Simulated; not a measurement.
**HfW2: what a guessed cell relaxes into**

Aim: relax a trial structure of HfW2 and see where it ends.

Program: an electronic-structure code. Level of theory: DFT PBE, scalar-relativistic, plane waves, PAW. These are calculated values, not measurements.

2 further runs of the same task are left out: 1 that didn't finish, 1 set aside as unsound or not needed.

### 1 Starting point

It takes space group P4/mmm (No. 123, tetragonal). Conventional cell: a = 4.280 Å, b = 4.280 Å, c = 2.823 Å, α = 90.00°, β = 90.00°, γ = 90.00°. Hf (site symmetry 4/mmm) has 8 W at 2.56 Å and 2 Hf at 2.82 Å as nearest neighbours. Around W (site symmetry mmm) lie 4 Hf at 2.56 Å and 2 W at 2.82 Å.

Structure file:

```cif
data_structure
_symmetry_space_group_name_H-M 'P4/mmm'
_symmetry_Int_Tables_number 123
_cell_length_a 4.2804
_cell_length_b 4.2804
_cell_length_c 2.8225
_cell_angle_alpha 90.000
_cell_angle_beta 90.000
_cell_angle_gamma 90.000
_cell_volume 51.71
loop_
_atom_site_label
_atom_site_type_symbol
_atom_site_symmetry_multiplicity
_atom_site_Wyckoff_symbol
_atom_site_fract_x
_atom_site_fract_y
_atom_site_fract_z
_atom_site_occupancy
Hf1 Hf 1 a 0.00000 0.00000 0.00000 1
W1 W 2 e 0.50000 0.00000 0.50000 1
```

The cell is invented: species swapped into a database cell of Hg2Rh (P4/mmm, No. 123), with W on the Hg sites and Hf on the Rh sites. Its size is a rough estimate.

### 2 A first look at the guess

Contents of input.yaml:

```yaml
crystal:
  lattice:
    - [4.28038144, 0.0, 0.0]
    - [0.0, 4.28038144, 0.0]
    - [0.0, 0.0, 2.82250347]
  atoms:
    - { symbol: Hf, position: [0.0, 0.0, 0.0] }
    - { symbol: W, position: [0.5, 0.0, 0.5] }
    - { symbol: W, position: [0.0, 0.5, 0.5] }
basis:
  ecutwfc: 420
kpoints:
  mp_grid: { grid: [4, 4, 6] }
hamiltonian:
  xc: pbe
scf:
  occupations: { method: gaussian, width: 0.1 }
  lower_state_search: "off"
output:
  forces: true
  stress: true
  eigenvalues: true
```

Command:

```sh
$ dft run input.yaml --threads 1 --pin off --max-ram 2048MiB --backend cpu --events-out ev --progress --plain --runs-dir out
```

The program printed (excerpt; [...] marks lines left out):

```text
Warning: RAYON_NUM_THREADS=1 ignored (pool sized by the plan → 1); use --threads N
[...]
Pseudopotentials: kind: paw
Pseudopotential: Hf, paw, valence charge 26, recommended cutoff 420 eV (normal), Hf.paw
Pseudopotential: W, paw, valence charge 14, recommended cutoff 420 eV (normal), W.paw
Functional definition: PBE
[...]
Crystal: 3 atoms, lattice volume = 51.713 Å³
Basis set: ecut = 420 eV, 1009 PW (Γ), exchange–correlation on 60×60×40 points (8 copies of the dense FFT grid, shifted against one another)
Bands: 33, of which v1, the nominal top of the filled ones, is band 27 counted from 1 (26 counted from 0)
Symmetry: 16 space group operations
Space group: P4/mmm (ITA 123), of the structure as read, at distance tolerance 3.7e-5 Å
[...]
SCF iter   8: F=-36484.978887 eV  HF=-36484.978887 eV  |F-HF|=9.57e-9  |Δ(HF+E_count)|=   1.22e-8  Δρ=4.50e-6  dr2=1.45e-8  ethr=1.85e-10  ⟨swp⟩=8.1  Hψ=3017  notcnv=0
[...]
SCF converged after 8 iterations
Free energy (F): -36484.978887 eV
[...]
E sigma→0 (E₀):  -36484.972746 eV
Entropy (-TS):   -0.012282 eV (-4.094 meV/atom)
Fermi energy:    21.769611 eV
[...]
--- Forces (eV/Å), atoms counted from 1 ---
  atom   1  Hf     0.00000000     0.00000000     0.00000000
  atom   2  W      0.00000000    -0.00000000    -0.00000000
  atom   3  W      0.00000000     0.00000000     0.00000000
[...]
--- Stress (GPa, compression-positive) ---
       31.058023      -0.000000      -0.000000
       -0.000000      31.058023      -0.000000
       -0.000000      -0.000000      59.491553
  P = ⅓ Tr σ = 40.5359 GPa (405.359 kbar)
--- Band table (eV; the first three rows and the last of 24) ---
[...]
```

Wall time 2.7 s (1 thread of Arm Neoverse V1, shared host); peak memory 0.33 GiB.

From the probe: pressure 40.5 GPa, largest force 0.00 eV/Å, gap on this mesh none (metal). A guess like this is first relaxed loosely on the coarse mesh.

[end of part 1 of 3]
